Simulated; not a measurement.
**CsTaB2: from a guess to a relaxed structure**

Where does this trial cell of CsTaB2 go when cell and atoms are let free?

Program: an electronic-structure code. Level of theory: DFT PBE, scalar-relativistic, plane waves, PAW. These are calculated values, not measurements.

**1. The structure to begin with**

Symmetry: P-4m2, No. 115, tetragonal system. Conventional cell: a = 3.933 Å, b = 3.933 Å, c = 5.688 Å, α = 90.00°, β = 90.00°, γ = 90.00°. Around Cs (site symmetry -4m2) lie 4 B at 2.52 Å. Ta (site symmetry -4m2) has 4 B at 2.34 Å as nearest neighbours. B (site symmetry 2mm) is surrounded by 2 Ta at 2.34 Å and 2 Cs at 2.52 Å.

As a file:

```
CELL_PARAMETERS angstrom
3.93261 0.00000 0.00000
0.00000 3.93261 0.00000
0.00000 0.00000 5.68766
ATOMIC_POSITIONS crystal
Cs 0.50000 0.50000 0.00000
Ta 0.00000 0.00000 0.50000
B 0.50000 0.00000 0.27642
B 0.00000 0.50000 0.72358
```

Recipe of the guess: species swapped into a database cell of ZnCdS2 (P-4m2, No. 115), with Ta on the Zn sites, Cs on the Cd sites and B on the S sites. The dimensions are guesses.

**2. A first look at the guess**

The input, input.yaml:

```yaml
crystal:
  lattice:
    - [3.93260645, 0.0, 0.0]
    - [0.0, 3.93260645, 0.0]
    - [0.0, 0.0, 5.68766316]
  atoms:
    - { symbol: Cs, position: [0.5, 0.5, 0.0] }
    - { symbol: Ta, position: [0.0, 0.0, 0.5] }
    - { symbol: B, position: [0.5, 0.0, 0.27642095] }
    - { symbol: B, position: [0.0, 0.5, 0.72357905] }
basis:
  ecutwfc: 420
kpoints:
  mp_grid: { grid: [4, 4, 4] }
hamiltonian:
  xc: pbe
scf:
  occupations: { method: gaussian, width: 0.1 }
  lower_state_search: "off"
output:
  forces: true
  stress: true
  eigenvalues: true
```

Run with:

```sh
> dft run input.yaml --threads 1 --pin off --max-ram 2560MiB --backend cpu --events-out ev --progress --plain --runs-dir out
```

Standard output, cut to the lines that bear on the results:

```text
Warning: RAYON_NUM_THREADS=1 ignored (pool sized by the plan → 1); use --threads N
[...]
Pseudopotentials: kind: paw
Pseudopotential: Cs, paw, valence charge 9, recommended cutoff 420 eV (normal), Cs.paw
Pseudopotential: Ta, paw, valence charge 13, recommended cutoff 420 eV (normal), Ta.paw
Pseudopotential: B, paw, valence charge 3, recommended cutoff 420 eV (normal), B.paw
Functional definition: PBE
[...]
Crystal: 4 atoms, lattice volume = 87.962 Å³
Basis set: ecut = 420 eV, 1723 PW (Γ), exchange–correlation on 54×54×80 points (8 copies of the dense FFT grid, shifted against one another)
Bands: 18, of which v1, the nominal top of the filled ones, is band 14 counted from 1 (13 counted from 0)
Symmetry: 8 space group operations
Space group: P-4m2 (ITA 115), of the structure as read, at distance tolerance 4.4e-5 Å
k-points: 18 of 64 (time reversal used)
[...]
SCF iter   1: F=—  HF=-15907.093821 eV  |F-HF|=—  |Δ(HF+E_count)|=         —  Δρ=7.84e-3  dr2=4.75e-2  ethr=1.77e-3  ⟨swp⟩=5.2  Hψ=1695  notcnv=0
[...]
SCF iter   7: F=-15907.091964 eV  HF=-15907.091964 eV  |F-HF|=6.38e-10  |Δ(HF+E_count)|=   4.65e-8  Δρ=1.38e-6  dr2=1.20e-9  ethr=2.23e-10  ⟨swp⟩=2.0  Hψ=1129  notcnv=0
[...]
SCF converged after 7 iterations
Free energy (F): -15907.091964 eV
[...]
E sigma→0 (E₀):  -15907.085492 eV
Entropy (-TS):   -0.012944 eV (-3.236 meV/atom)
Fermi energy:    8.075541 eV
[...]
--- Forces (eV/Å), atoms counted from 1 ---
  atom   1  Cs     0.00000000     0.00000000     0.00000000
  atom   2  Ta     0.00000000     0.00000000     0.00000000
  atom   3  B     -0.00000000     0.00000000     3.62977532
  atom   4  B      0.00000000     0.00000000    -3.62977532
[...]
--- Stress (GPa, compression-positive) ---
       -1.188832       0.000000       0.000000
        0.000000      -1.188832       0.000000
        0.000000       0.000000       3.283856
  P = ⅓ Tr σ = 0.3021 GPa (3.021 kbar)
--- Band table (eV; the first three rows and the last of 18) ---
  k-point 0: bands = ["-59.6711", "-26.1394", "-26.1394", "-26.0706", "-13.7567", "-1.7439", "-0.3062", "-0.3062", "1.1996", "4.1130", "6.1811", "6.8169", "6.8169", "7.5264", "9.8488", "9.8488", "10.0393", "10.3582"]
[...]
```

Run time: 5.8 s. Hardware: 1 thread of Arm Neoverse N1, shared host; peak memory 0.31 GiB.

The probe gives pressure 0.3 GPa, largest force 3.63 eV/Å, gap on this mesh none (metal). A cheap, loose relaxation comes first.

**3. Coarse relaxation**

input.yaml, as its differences from that of step 2:

```diff
@@ -23 +23,6 @@
   eigenvalues: true
+relax:
+  adjacent_minimum: "off"
+  f_tol: 0.04
+  max_steps: 70
+  cell: { stress_tol: 0.4 }
```

Run with:

```sh
> dft run input.yaml --threads 1 --pin off --max-ram 2560MiB --backend cpu --events-out ev --progress --plain --runs-dir out
```

Standard output:

```text
Warning: RAYON_NUM_THREADS=1 ignored (pool sized by the plan → 1); use --threads N
Engine: dft, aarch64-unknown-linux-gnu
[... 5 set-up lines as earlier in the session ...]
  parameter kappa = 0.804
  parameter beta = 0.06672455060314922
  exchange = pbe_x(kappa = kappa, mu = beta*pi^2/3)
  correlation = pbe_c(beta = beta)
Crystal: 4 atoms, lattice volume = 87.962 Å³
Basis set: ecut = 420 eV, 1723 PW (Γ), exchange–correlation on 54×54×80 points (8 copies of the dense FFT grid, shifted against one another)
Bands: 18, of which v1, the nominal top of the filled ones, is band 14 counted from 1 (13 counted from 0)
[... 2 set-up lines as earlier in the session ...]
k-points: 18 of 64 (time reversal used)
Non-local potential: Cs, projectors of the file, l = 0: 3, l = 1: 2, l = 2: 2, l = 3: 2
Non-local potential: Ta, projectors of the file, l = 0: 3, l = 1: 2, l = 2: 2, l = 3: 1
Non-local potential: B, projectors of the file, l = 0: 2, l = 1: 2, l = 2: 1
PAW form: soft (Blöchl's): semilocal exchange-correlation on the pseudo side does not see the compensation charge
PAW one-centre angular grid: Cs, 194 points (default); XC on 64 Gauss nodes
PAW one-centre angular grid: Ta, 590 points (default); XC on 64 Gauss nodes
PAW one-centre angular grid: B, 110 points (default); XC on 64 Gauss nodes
Initial density: superposition of atomic densities (neutral atoms: chi_scale 0, normalization atom), corrected by the library's trained network
Initial wavefunctions: pseudopotential atomic-orbital guess
Functional: x = pbe(κ = 0.804, μ = 0.2195149727645171), c = pbe(β = 0.06672455060314922)
SCF iter   1: F=—  HF=-15907.093821 eV  |F-HF|=—  |Δ(HF+E_count)|=         —  Δρ=7.84e-3  dr2=4.75e-2  ethr=1.77e-3  ⟨swp⟩=5.2  Hψ=1695  notcnv=0
preconditioner: auto → none  [insulator: Δε(μ)=0.149 eV  Ē_g=6.265 eV  σ=0.100 eV  W_gap=0.56  n_scr=16 (ndim 8)  ℏωp=16.8 eV  f_vac=0.000  D(μ)=2.57/eV (n_scr^D=20)  ε∞_Penn≈8.2]
SCF iter   2: F=—  HF=-15907.090480 eV  |F-HF|=—  |Δ(HF+E_count)|=   3.34e-3  Δρ=3.42e-3  dr2=4.85e-3  ethr=1.70e-4  ⟨swp⟩=2.1  Hψ=526  notcnv=0
SCF iter   3: F=—  HF=-15907.091656 eV  |F-HF|=—  |Δ(HF+E_count)|=   1.18e-3  Δρ=1.51e-3  dr2=1.22e-3  ethr=1.73e-5  ⟨swp⟩=2.0  Hψ=391  notcnv=0
SCF iter   4: F=—  HF=-15907.091980 eV  |F-HF|=—  |Δ(HF+E_count)|=   3.24e-4  Δρ=3.19e-4  dr2=2.52e-4  ethr=4.37e-6  ⟨swp⟩=2.0  Hψ=401  notcnv=0
SCF iter   5: F=—  HF=-15907.091941 eV  |F-HF|=—  |Δ(HF+E_count)|=   3.96e-5  Δρ=5.53e-5  dr2=1.96e-6  ethr=9.00e-7  ⟨swp⟩=2.0  Hψ=404  notcnv=0
SCF iter   6: F=—  HF=-15907.091964 eV  |F-HF|=—  |Δ(HF+E_count)|=   2.30e-5  Δρ=1.09e-5  dr2=6.25e-8  ethr=3.57e-10  ⟨swp⟩=4.7  Hψ=1630  notcnv=0
SCF iter   7: F=-15907.091964 eV  HF=-15907.091964 eV  |F-HF|=6.29e-10  |Δ(HF+E_count)|=   4.65e-8  Δρ=1.38e-6  dr2=1.20e-9  ethr=2.23e-10  ⟨swp⟩=2.0  Hψ=1132  notcnv=0
SCF 1 converged in 7 iterations: F = -15907.091964 eV  dr2 = 1.20e-9
relax step   1: F+E_penalty+E_count = -15907.09196393 eV  Δ(F+E_penalty+E_count) = +0.000e0 eV  max|allowed force component| = 3.630e0 eV/Å  Δτ_max = 0.0000 Å  P = +0.302 GPa  Ω = 87.962 Å³  (7 SCF iters, dr2 threshold 1.00e-7 eV, accepted)
Crystal: 4 atoms, lattice volume = 88.681 Å³
Basis set: ecut = 420 eV, 1787 PW (Γ), exchange–correlation on 54×54×80 points (8 copies of the dense FFT grid, shifted against one another)
Initial density: handed on by an earlier stage of this run
Initial wavefunctions: those handed on with the density
iter 1 solved again at ethr=2.02e-3 eV; its pass at ethr=3.10e-3 eV (dr2=5.65e-1 eV) is discarded
SCF iter   1: F=—  HF=-15908.352824 eV  |F-HF|=—  |Δ(HF+E_count)|=         —  Δρ=1.63e-2  dr2=5.46e-1  ethr=2.02e-3  ⟨swp⟩=1.0  Hψ=2070  notcnv=0
preconditioner: auto → Kerker (q_TF=auto, 2.251 Å⁻¹)  [metal: Δε(μ)=0.041 eV  Ē_g=6.326 eV  σ=0.100 eV  W_gap=0.23  n_scr=16 (ndim 8)  ℏωp=16.7 eV  f_vac=0.000  D(μ)=4.25/eV (n_scr^D=36)]
SCF iter   2: F=—  HF=-15908.268769 eV  |F-HF|=—  |Δ(HF+E_count)|=   8.41e-2  Δρ=6.97e-3  dr2=6.79e-2  ethr=1.95e-3  ⟨swp⟩=2.0  Hψ=456  notcnv=0
SCF iter   3: F=—  HF=-15908.255497 eV  |F-HF|=—  |Δ(HF+E_count)|=   1.33e-2  Δρ=2.58e-3  dr2=1.17e-2  ethr=2.43e-4  ⟨swp⟩=1.6  Hψ=362  notcnv=0
SCF iter   4: F=—  HF=-15908.253431 eV  |F-HF|=—  |Δ(HF+E_count)|=   2.07e-3  Δρ=6.78e-4  dr2=7.19e-4  ethr=4.19e-5  ⟨swp⟩=2.2  Hψ=410  notcnv=0
SCF iter   5: F=—  HF=-15908.253512 eV  |F-HF|=—  |Δ(HF+E_count)|=   8.19e-5  Δρ=1.96e-4  dr2=8.93e-5  ethr=2.57e-6  ⟨swp⟩=2.4  Hψ=492  notcnv=0
SCF iter   6: F=—  HF=-15908.253554 eV  |F-HF|=—  |Δ(HF+E_count)|=   4.16e-5  Δρ=5.21e-5  dr2=4.23e-6  ethr=3.19e-7  ⟨swp⟩=2.0  Hψ=447  notcnv=0
SCF iter   7: F=-15908.253557 eV  HF=-15908.253557 eV  |F-HF|=1.29e-7  |Δ(HF+E_count)|=   2.92e-6  Δρ=1.30e-5  dr2=1.79e-7  ethr=1.43e-9  ⟨swp⟩=4.1  Hψ=1546  notcnv=0
SCF 2 converged in 7 iterations: F = -15908.253557 eV  dr2 = 1.79e-7
relax step   2: F+E_penalty+E_count = -15908.25355704 eV  Δ(F+E_penalty+E_count) = -1.162e0 eV  max|allowed force component| = 2.051e0 eV/Å  Δτ_max = 0.1974 Å  P = +3.636 GPa  Ω = 88.681 Å³  energy of the carried Pulay correction = -2.289e-4 eV  (7 SCF iters, dr2 threshold 4.00e-7 eV, accepted)
Crystal: 4 atoms, lattice volume = 93.965 Å³
Basis set: ecut = 420 eV, 1813 PW (Γ), exchange–correlation on 54×54×80 points (8 copies of the dense FFT grid, shifted against one another)
iter 1 solved again at ethr=1.69e-3 eV; its pass at ethr=3.10e-3 eV (dr2=4.72e-1 eV) is discarded
SCF iter   1: F=—  HF=-15909.105838 eV  |F-HF|=—  |Δ(HF+E_count)|=         —  Δρ=1.59e-2  dr2=4.77e-1  ethr=1.69e-3  ⟨swp⟩=1.0  Hψ=2258  notcnv=0
preconditioner: auto → Kerker (q_TF=auto, 2.230 Å⁻¹)  [metal: Δε(μ)=0.035 eV  Ē_g=6.393 eV  σ=0.100 eV  W_gap=0.19  n_scr=16 (ndim 8)  ℏωp=16.3 eV  f_vac=0.000  D(μ)=3.84/eV (n_scr^D=36)]
SCF iter   2: F=—  HF=-15909.023339 eV  |F-HF|=—  |Δ(HF+E_count)|=   8.25e-2  Δρ=6.69e-3  dr2=6.12e-2  ethr=1.69e-3  ⟨swp⟩=2.0  Hψ=465  notcnv=0
SCF iter   3: F=—  HF=-15909.011720 eV  |F-HF|=—  |Δ(HF+E_count)|=   1.16e-2  Δρ=2.45e-3  dr2=9.96e-3  ethr=2.19e-4  ⟨swp⟩=1.5  Hψ=377  notcnv=0
SCF iter   4: F=—  HF=-15909.010198 eV  |F-HF|=—  |Δ(HF+E_count)|=   1.52e-3  Δρ=6.16e-4  dr2=6.92e-4  ethr=3.56e-5  ⟨swp⟩=2.6  Hψ=470  notcnv=0
SCF iter   5: F=—  HF=-15909.010280 eV  |F-HF|=—  |Δ(HF+E_count)|=   8.19e-5  Δρ=1.81e-4  dr2=1.08e-4  ethr=2.47e-6  ⟨swp⟩=2.7  Hψ=500  notcnv=0
SCF iter   6: F=—  HF=-15909.010301 eV  |F-HF|=—  |Δ(HF+E_count)|=   2.04e-5  Δρ=6.01e-5  dr2=7.57e-6  ethr=3.84e-7  ⟨swp⟩=2.1  Hψ=461  notcnv=0
SCF iter   7: F=—  HF=-15909.010303 eV  |F-HF|=—  |Δ(HF+E_count)|=   2.92e-6  Δρ=1.80e-5  dr2=4.83e-7  ethr=2.70e-8  ⟨swp⟩=2.0  Hψ=487  notcnv=0
SCF iter   8: F=-15909.010304 eV  HF=-15909.010304 eV  |F-HF|=7.44e-9  |Δ(HF+E_count)|=   2.56e-7  Δρ=3.91e-6  dr2=3.21e-8  ethr=1.43e-9  ⟨swp⟩=5.2  Hψ=1364  notcnv=0
SCF 3 converged in 8 iterations: F = -15909.010304 eV  dr2 = 3.21e-8
relax step   3: F+E_penalty+E_count = -15909.01030373 eV  Δ(F+E_penalty+E_count) = -7.567e-1 eV  max|allowed force component| = 6.471e-1 eV/Å  Δτ_max = 0.1825 Å  P = +4.036 GPa  Ω = 93.965 Å³  energy of the carried Pulay correction = -1.857e-3 eV  (8 SCF iters, dr2 threshold 4.00e-7 eV, accepted)
[... from here on, the SCF cycles and remarks between the steps are left out ...]
relax step   4: F+E_penalty+E_count = -15909.28317110 eV  Δ(F+E_penalty+E_count) = -2.729e-1 eV  max|allowed force component| = 1.351e-1 eV/Å  Δτ_max = 0.0844 Å  P = +2.354 GPa  Ω = 99.979 Å³  energy of the carried Pulay correction = -3.598e-3 eV  (7 SCF iters, dr2 threshold 4.00e-7 eV, accepted)
relax step   5: F+E_penalty+E_count = -15909.40825869 eV  Δ(F+E_penalty+E_count) = -1.251e-1 eV  max|allowed force component| = 8.069e-2 eV/Å  Δτ_max = 0.0379 Å  P = +1.016 GPa  Ω = 104.686 Å³  energy of the carried Pulay correction = -4.886e-3 eV  (6 SCF iters, dr2 threshold 4.00e-7 eV, accepted)
relax step   6: F+E_penalty+E_count = -15909.49326938 eV  Δ(F+E_penalty+E_count) = -8.501e-2 eV  max|allowed force component| = 7.653e-2 eV/Å  Δτ_max = 0.0234 Å  P = +0.690 GPa  Ω = 105.258 Å³  energy of the carried Pulay correction = -5.038e-3 eV  (7 SCF iters, dr2 threshold 4.00e-7 eV, accepted)
relax step   7: F+E_penalty+E_count = -15909.55357714 eV  Δ(F+E_penalty+E_count) = -6.031e-2 eV  max|allowed force component| = 5.851e-2 eV/Å  Δτ_max = 0.0145 Å  P = -0.205 GPa  Ω = 107.132 Å³  energy of the carried Pulay correction = -5.531e-3 eV  (7 SCF iters, dr2 threshold 4.00e-7 eV, accepted)
relax step   8: F+E_penalty+E_count = -15909.58706970 eV  Δ(F+E_penalty+E_count) = -3.349e-2 eV  max|allowed force component| = 1.034e-1 eV/Å  Δτ_max = 0.0382 Å  P = -0.619 GPa  Ω = 105.520 Å³  energy of the carried Pulay correction = -5.108e-3 eV  (7 SCF iters, dr2 threshold 4.00e-7 eV, accepted)
relax step   9: F+E_penalty+E_count = -15909.58895445 eV  Δ(F+E_penalty+E_count) = -1.885e-3 eV  max|allowed force component| = 8.691e-2 eV/Å  Δτ_max = 0.0078 Å  P = +0.185 GPa  Ω = 104.468 Å³  energy of the carried Pulay correction = -4.828e-3 eV  (6 SCF iters, dr2 threshold 4.00e-7 eV, accepted)
relax step  10: F+E_penalty+E_count = -15909.58966588 eV  Δ(F+E_penalty+E_count) = -7.114e-4 eV  max|allowed force component| = 1.032e-2 eV/Å  Δτ_max = 0.0054 Å  P = -0.025 GPa  Ω = 104.516 Å³  energy of the carried Pulay correction = -4.840e-3 eV  (5 SCF iters, dr2 threshold 4.00e-7 eV, accepted)
relax step  11: F+E_penalty+E_count = -15909.64618902 eV  Δ(F+E_penalty+E_count) = -5.652e-2 eV  max|allowed force component| = 4.394e-3 eV/Å  Δτ_max = 0.0000 Å  P = +0.411 GPa  Ω = 104.516 Å³  stress off target by 1.14e0 GPa  SCF on the basis re-selected at this cell (its energy is not comparable with the rows above)  (6 SCF iters)
relax step  12: F+E_penalty+E_count = -15909.65438846 eV  Δ(F+E_penalty+E_count) = -8.199e-3 eV  max|allowed force component| = 1.279e-3 eV/Å  Δτ_max = 0.0021 Å  P = +0.069 GPa  Ω = 104.978 Å³  energy of the carried Pulay correction = -1.295e-4 eV  (6 SCF iters, dr2 threshold 4.00e-7 eV, accepted)
Basis set: ecut = 420 eV, 2049 PW (Γ), exchange–correlation on 50×50×108 points (8 copies of the dense FFT grid, shifted against one another)
iter 1 solved again at ethr=4.63e-7 eV; its pass at ethr=3.10e-3 eV (dr2=1.30e-4 eV) is discarded
SCF iter   1: F=—  HF=-15909.654441 eV  |F-HF|=—  |Δ(HF+E_count)|=         —  Δρ=8.38e-5  dr2=3.42e-7  ethr=4.63e-7  ⟨swp⟩=3.0  Hψ=2710  notcnv=0
preconditioner: auto → Kerker (q_TF=auto, 2.189 Å⁻¹)  [metal: Δε(μ)=0.034 eV  Ē_g=6.646 eV  σ=0.100 eV  W_gap=0.19  n_scr=16 (ndim 8)  ℏωp=15.4 eV  f_vac=0.007  D(μ)=5.38/eV (n_scr^D=54)]
SCF iter   2: F=—  HF=-15909.654509 eV  |F-HF|=—  |Δ(HF+E_count)|=   6.74e-5  Δρ=4.28e-5  dr2=1.75e-7  ethr=1.22e-9  ⟨swp⟩=2.1  Hψ=505  notcnv=0
SCF iter   3: F=—  HF=-15909.654552 eV  |F-HF|=—  |Δ(HF+E_count)|=   4.30e-5  Δρ=2.92e-6  dr2=4.70e-8  ethr=6.26e-10  ⟨swp⟩=2.0  Hψ=464  notcnv=0
SCF iter   4: F=—  HF=-15909.654552 eV  |F-HF|=—  |Δ(HF+E_count)|=   7.47e-9  Δρ=1.45e-6  dr2=1.29e-8  ethr=1.68e-10  ⟨swp⟩=2.1  Hψ=436  notcnv=0
SCF iter   5: F=-15909.654552 eV  HF=-15909.654552 eV  |F-HF|=7.46e-10  |Δ(HF+E_count)|=   7.19e-9  Δρ=6.87e-7  dr2=1.09e-9  ethr=9.14e-12  ⟨swp⟩=3.8  Hψ=1393  notcnv=0
SCF 13 converged in 5 iterations: F = -15909.654552 eV  dr2 = 1.09e-9
relax step  13: F+E_penalty+E_count = -15909.65455158 eV  Δ(F+E_penalty+E_count) = -1.631e-4 eV  max|allowed force component| = 1.429e-3 eV/Å  Δτ_max = 0.0000 Å  P = +0.071 GPa  Ω = 104.978 Å³  stress off target by 2.36e-1 GPa  SCF on the basis re-selected at this cell (its energy is not comparable with the rows above)  (5 SCF iters)
basis re-selected at this cell: Δ(F+E_penalty+E_count) = -1.631e-4 eV, ΔP = +0.002 GPa vs the last step (what re-selecting the basis moved, of the pressure what is left beyond the Pulay correction that the steps carried, after the strain that the cell walked since its last selection, with what the two solves' SCF thresholds leave and, on support functions, any second-order correction that the steps lacked; it is no measure of the basis error at this ecutwfc). The dense FFT grid was sized anew with the basis: this SCF ran on 25×25×54 points, the steps before it on 27×27×50, so part of this shift can come from that change (see relax.cell in the input reference). This SCF's stress stands 2.36e-1 GPa from its target on what of the cell is left free (relax.cell.stress_tol is 4.00e-1 GPa) and its largest allowed force component is 1.43e-3 eV/Å (relax.f_tol is 4.00e-2 eV/Å): within both
SCF converged after 5 iterations
Free energy (F): -15909.654552 eV
Harris-Foulkes:  -15909.654552 eV  (|F-HF|=7.46e-10)
Internal energy: -15909.627640 eV  (E = F + TS)
E sigma→0 (E₀):  -15909.641096 eV
Entropy (-TS):   -0.026912 eV (-6.728 meV/atom)
Fermi energy:    6.213589 eV
--- Per-component energies (eV) ---
  E_band       = -286.996324
  E_kinetic    = 589.862351
  E_local      = -1623.669964  (includes V_loc(G=0)·N_el)
  E_nonlocal   = 74.220706
  E_hartree    = 604.860095
  E_xc         = -450.568272
  E_vxc        = -398.089961  (∫ρ·V_xc dr)
  E_paw        = -13620.542978  (= ΣΔE_a)
  E_vpaw       = -139.040703  (= ΣTr[D̂ρ^β])
  E_aug_tail   = 0.000150  (compensation charges beyond the density's cutoff)
  E_ewald      = -1483.789728
  E_smearing   = -0.026912  (= −TS)
  E_closure    = -0.000000  (closes the sum)
  Σ components = -15909.654552   (vs F -15909.654552, Δ=0.00e0)
--- Forces (eV/Å), atoms counted from 1 ---
  atom   1  Cs     0.00000000    -0.00000000     0.00000000
  atom   2  Ta    -0.00000000    -0.00000000     0.00000000
  atom   3  B      0.00000000     0.00000000     0.00142880
  atom   4  B      0.00000000     0.00000000    -0.00142880
  max |Σ_I F_I| component: 2.34e-17 eV/Å
--- Stress (GPa, compression-positive) ---
       -0.011611       0.000000      -0.000000
        0.000000      -0.011611      -0.000000
       -0.000000      -0.000000       0.235632
  P = ⅓ Tr σ = 0.0708 GPa (0.708 kbar)
--- Band table (eV; the first three rows and the last of 18) ---
  k-point 0: bands = ["-60.5686", "-27.1699", "-27.1699", "-27.0113", "-16.1137", "-3.0856", "-2.1765", "-2.1765", "-0.9426", "1.5471", "4.5707", "5.1671", "5.5183", "5.5183", "8.3835", "8.4886", "8.4886", "8.8523"]
  k-point 1: bands = ["-60.5686", "-27.1699", "-27.1699", "-27.0113", "-16.1136", "-3.1420", "-2.1767", "-2.1767", "-0.7464", "1.3747", "4.4816", "5.2158", "5.5370", "5.5370", "8.2916", "8.4186", "8.4186", "8.7797"]
  k-point 2: bands = ["-60.5686", "-27.1699", "-27.1699", "-27.0113", "-16.1135", "-3.1933", "-2.1770", "-2.1770", "-0.5219", "1.1674", "4.4088", "5.2543", "5.5563", "5.5563", "8.2124", "8.3506", "8.3506", "8.7173"]
  k-point 17: bands = ["-60.5662", "-27.2270", "-27.2270", "-27.0050", "-15.7315", "-3.5869", "-3.5869", "-2.4240", "1.8674", "1.8674", "3.9805", "4.5578", "5.9512", "7.4599", "7.5486", "7.5486", "7.7324", "7.7324"]
--- Relaxed structure (11 steps of the walk, 11 accepted, 2 SCFs on fresh bases) ---
  F+E_penalty+E_count = -15909.65455158 eV   max|allowed force component| = 1.429e-3 eV/Å   (the final SCF, on the basis selected at the relaxed cell)
  cell:  # Å, volume = 104.9783 Å³
    - [3.7386984682515054, 8.541767583440874e-34, -1.1921220801811562e-33]
    - [8.541767583440874e-34, 3.7386984682515054, 0.0]
    - [-1.724146294290121e-33, 0.0, 7.5103235650983615]
  atoms:
    - { symbol: Cs, position: [0.5, 0.5, 0.0] }
    - { symbol: Ta, position: [4.995283835927646e-33, 3.21207593582805e-82, 0.5] }
    - { symbol: B, position: [0.5, -3.702438214126204e-68, 0.3514041098567008] }
    - { symbol: B, position: [1.3712543863330792e-33, 0.5, 0.6485958901432992] }
```

It took 84 s on 1 thread of Arm Neoverse N1, shared host; peak memory 0.35 GiB.

Relaxation path:

```csv
step,E - E(step 1) (eV/cell),largest force component (eV/Å),pressure (GPa),volume (Å³)
1,0.0000,3.6298,0.30,87.96
2,-1.1616,2.0506,3.64,88.68
3,-1.9183,0.6471,4.04,93.97
4,-2.1912,0.1351,2.35,99.98
5,-2.3163,0.0807,1.02,104.69
6,-2.4013,0.0765,0.69,105.26
7,-2.4616,0.0585,-0.20,107.13
8,-2.4951,0.1034,-0.62,105.52
9,-2.4970,0.0869,0.19,104.47
10,-2.4977,0.0103,-0.03,104.52
11,-2.5542,0.0044,0.41,104.52
12,-2.5624,0.0013,0.07,104.98
13,-2.5626,0.0014,0.07,104.98
```

Step 1 is the start. Steps 11, 13 each repeat the geometry before them on a plane-wave basis chosen anew, so the energy can jump there without any move.

|  | before | after | change |
| --- | --- | --- | --- |
| a (Å) | 3.933 | 3.739 | -4.9 % |
| b (Å) | 3.933 | 3.739 | -4.9 % |
| c (Å) | 5.688 | 7.510 | +32.0 % |
| volume (Å³/atom) | 21.99 | 26.24 | +19.3 % |
| shortest distance (Å) | 2.342 | 2.177 | -7.0 % |
| space group (0.01 Å) | P-4m2 | P-4m2 | same |

The run keeps the 8 symmetry operations of the start, so it could not have lowered the symmetry.

(Part 1 of 2 ends here.)
